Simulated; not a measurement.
# H7NOSSi2: single points with varied inputs, part 2 of 2

Gaussian basis; the settings change from run to run. Earlier steps stand in the parts before.

### 9 BHLYP/def2-SVP

Set apart from the defaults: multiplicity 3, restricted open-shell orbitals, D3(BJ) with three-body dispersion, relativity set to none.

in.yaml

```yaml
crystal:
  periodic: [false, false, false]
  atoms:
    - {symbol: N, position_ang: [-2.292152, -0.698398, 0.657900]}
    - {symbol: Si, position_ang: [-0.657050, -0.606441, 0.194777]}
    - {symbol: O, position_ang: [0.327317, -0.188778, 1.443436]}
    - {symbol: S, position_ang: [-0.313561, 0.914465, -1.256488]}
    - {symbol: Si, position_ang: [1.807131, 1.092585, -1.027526]}
    - {symbol: H, position_ang: [-2.809681, 0.118690, 0.939536]}
    - {symbol: H, position_ang: [-2.889606, -1.397180, 0.247705]}
    - {symbol: H, position_ang: [-0.314837, -1.946158, -0.341926]}
    - {symbol: H, position_ang: [0.321976, -0.771244, 2.205919]}
    - {symbol: H, position_ang: [2.432366, -0.247867, -0.896280]}
    - {symbol: H, position_ang: [2.171440, 1.932113, 0.137659]}
    - {symbol: H, position_ang: [2.293655, 1.743009, -2.270714]}
basis:
  gaussian: {orbitals: def2-SVP}
magnetization: {spin_polarized: false, initial_magnetization: 2}
hamiltonian: {xc: {name: BHLYP}, dispersion: d3bjatm, pseudopotentials: {relativity: none}}
output: {forces: true}
```

Command:

```sh
$ dft run in.yaml --threads 4 --pin off --events-out ev --progress --plain --max-ram 10444MiB
```

What it wrote, shortened:

```text
Functional definition: BHLYP
  name "BHLYP"
  cite "Becke, J. Chem. Phys. 98, 1372 (1993) doi:10.1063/1.464304"
  cite "Becke, Phys. Rev. A 38, 3098 (1988) doi:10.1103/PhysRevA.38.3098"
  cite "Lee, Yang & Parr, Phys. Rev. B 37, 785 (1988) doi:10.1103/PhysRevB.37.785"
[...]
1124 factors; integrals over basis functions are off by at most 1.1e-3 eV
[...]
mean field -30225.35462118 eV, -1110.7612948473 hartree, gradient 2.0e-5 eV, S^2 2.000000; 6 other end points of the search recorded, 0 dependent functions left out
[...]
reference -30225.35481676 eV, -1110.7613020345 hartree; 34, 32 occupied and 83, 85 virtual orbitals, 1124 factors
Total energy: -30225.85107503 eV, -1110.7795391896 hartree
Atom 0 at    -2.292152    -0.698398     0.657900 Å, force    -0.053752    -0.091790     0.388247 eV/Å
Atom 1 at    -0.657050    -0.606441     0.194777 Å, force    -1.056880    -1.094917     0.474801 eV/Å
Atom 2 at     0.327317    -0.188778     1.443436 Å, force    -0.038654     0.074157     0.020619 eV/Å
Atom 3 at    -0.313561     0.914465    -1.256488 Å, force    -5.538263    -0.589070    -0.742429 eV/Å
Atom 4 at     1.807131     1.092585    -1.027526 Å, force     6.424000     1.227985     0.066611 eV/Å
Atom 5 at    -2.809681     0.118690     0.939536 Å, force    -0.016864    -0.047465     0.003469 eV/Å
Atom 6 at    -2.889606    -1.397180     0.247705 Å, force    -0.004526     0.025584    -0.028393 eV/Å
Atom 7 at    -0.314837    -1.946158    -0.341926 Å, force     0.051305     0.320737    -0.200930 eV/Å
Atom 8 at     0.321976    -0.771244     2.205919 Å, force     0.011510     0.207081    -0.194620 eV/Å
Atom 9 at     2.432366    -0.247867    -0.896280 Å, force    -0.174543    -0.027011     0.040900 eV/Å
Atom 10 at     2.171440     1.932113     0.137659 Å, force     0.166875     0.027995     0.121685 eV/Å
Atom 11 at     2.293655     1.743009    -2.270714 Å, force     0.229792    -0.033285     0.050039 eV/Å
Dipole moment:    -1.013648    -0.485851     0.345156 e Å
```

Wall time 4.3 s (4 threads of Arm Neoverse V2, shared host); peak memory 0.41 GiB.

Largest force 6.541 eV/Å, dipole 5.65 D.

### 10 B3LYP/cc-pVTZ-DK

This run has charge -1, multiplicity 2, D4 dispersion.

Changes to in.yaml since step 9:

```diff
@@ -16,5 +16,6 @@
 basis:
-  gaussian: {orbitals: def2-SVP}
-magnetization: {spin_polarized: false, initial_magnetization: 2}
-hamiltonian: {xc: {name: BHLYP}, dispersion: d3bjatm, pseudopotentials: {relativity: none}}
+  gaussian: {orbitals: cc-pVTZ-DK}
+total_charge: -1
+magnetization: {spin_polarized: true, initial_magnetization: 1}
+hamiltonian: {xc: {name: B3LYP}, dispersion: d4}
 output: {forces: true}
```

The command is unchanged.

What it wrote, shortened:

```text
Functional definition: B3LYP
  name "B3LYP"
  cite "Stephens, Devlin, Chabalowski & Frisch, J. Phys. Chem. 98, 11623 (1994) doi:10.1021/j100096a001"
  cite "Becke, Phys. Rev. A 38, 3098 (1988) doi:10.1103/PhysRevA.38.3098"
  cite "Lee, Yang & Parr, Phys. Rev. B 37, 785 (1988) doi:10.1103/PhysRevB.37.785"
  cite "Vosko, Wilk & Nusair, Can. J. Phys. 58, 1200 (1980) doi:10.1139/p80-159"
[...]
1621 factors; their error is unknown
[...]
mean field -30312.87913857 eV, -1113.9777615351 hartree, gradient 2.4e-5 eV, S^2 0.751120; 9 other end points of the search recorded, 0 dependent functions left out
[...]
reference -30312.87947809 eV, -1113.9777740121 hartree; 34, 33 occupied and 226, 227 virtual orbitals, 1621 factors
Total energy: -30313.48317748 eV, -1113.9999595554 hartree
Relativity: scalar
[...]
Atom 2 at     0.327317    -0.188778     1.443436 Å, force     0.576904     0.508290    -0.108942 eV/Å
Atom 3 at    -0.313561     0.914465    -1.256488 Å, force    -1.578012    -0.011894    -0.418617 eV/Å
Atom 4 at     1.807131     1.092585    -1.027526 Å, force     1.592542     0.081936     0.141370 eV/Å
Atom 5 at    -2.809681     0.118690     0.939536 Å, force    -0.109953     0.276087    -0.003180 eV/Å
Atom 6 at    -2.889606    -1.397180     0.247705 Å, force    -0.472429    -0.422314    -0.277823 eV/Å
Atom 7 at    -0.314837    -1.946158    -0.341926 Å, force     0.080741    -0.050812    -0.074998 eV/Å
Atom 8 at     0.321976    -0.771244     2.205919 Å, force    -0.101109    -0.461504     0.535999 eV/Å
Atom 9 at     2.432366    -0.247867    -0.896280 Å, force     0.214274     0.022177    -0.020713 eV/Å
Atom 10 at     2.171440     1.932113     0.137659 Å, force     0.108281     0.037009    -0.004490 eV/Å
Atom 11 at     2.293655     1.743009    -2.270714 Å, force     0.076547     0.039087    -0.057696 eV/Å
Dipole moment:    -0.148902    -0.222475     0.090936 e Å
```

Wall time 21 s (4 threads of Arm Neoverse V2, shared host); peak memory 1.2 GiB.

Largest force 1.633 eV/Å, ⟨S²⟩ 0.751.

### 11 All runs side by side

```tsv
level	charge	multiplicity	geometry	functions	energy (eV)	time
r2SCAN/cc-pVTZ	0	1	shaken	260	-30238.168	10 s
HSE06/def2-mTZVPP	-1	2	relaxed	164	-30230.276	10 s
wB97X-V/aug-pcseg-2	-1	2	shaken, point charge	403	-30234.542	3.3 min
LC-wPBE/cc-pVDZ	-1	2	relaxed	117	-30232.102	4.9 s
r2SCAN0/def2-mTZVPP	0	1	shaken	164	-30242.395	4.2 s
HSE06/def2-mTZVP	0	1	relaxed, point charge	130	-30231.630	5.5 s
RPBE/def2-mTZVPP	0	1	relaxed	164	-30246.317	1.6 s
BHLYP/def2-SVP	0	3	relaxed	117	-30225.851	4.3 s
B3LYP/cc-pVTZ-DK	-1	2	relaxed	260	-30313.483	21 s
```

### 12 Outcome

What follows sums up all 2 parts.

```
quantity                         value
    runs                             9
quickest       RPBE/def2-mTZVPP, 1.6 s
 slowest  wB97X-V/aug-pcseg-2, 3.3 min
```

**Reading.** The runs differ in state or geometry as well as level, so their energies can't be set against each other. wB97X-V/aug-pcseg-2 took 124 times as long as RPBE/def2-mTZVPP. The jobs differ in tasks and options as well as level. At the PBE0-D4/def2-TZVP geometry and in the same state, runs without warnings or point charges leave forces up to 0.87 eV/Å (RPBE/def2-mTZVPP), against 3.6 eV/Å where the atoms were moved.
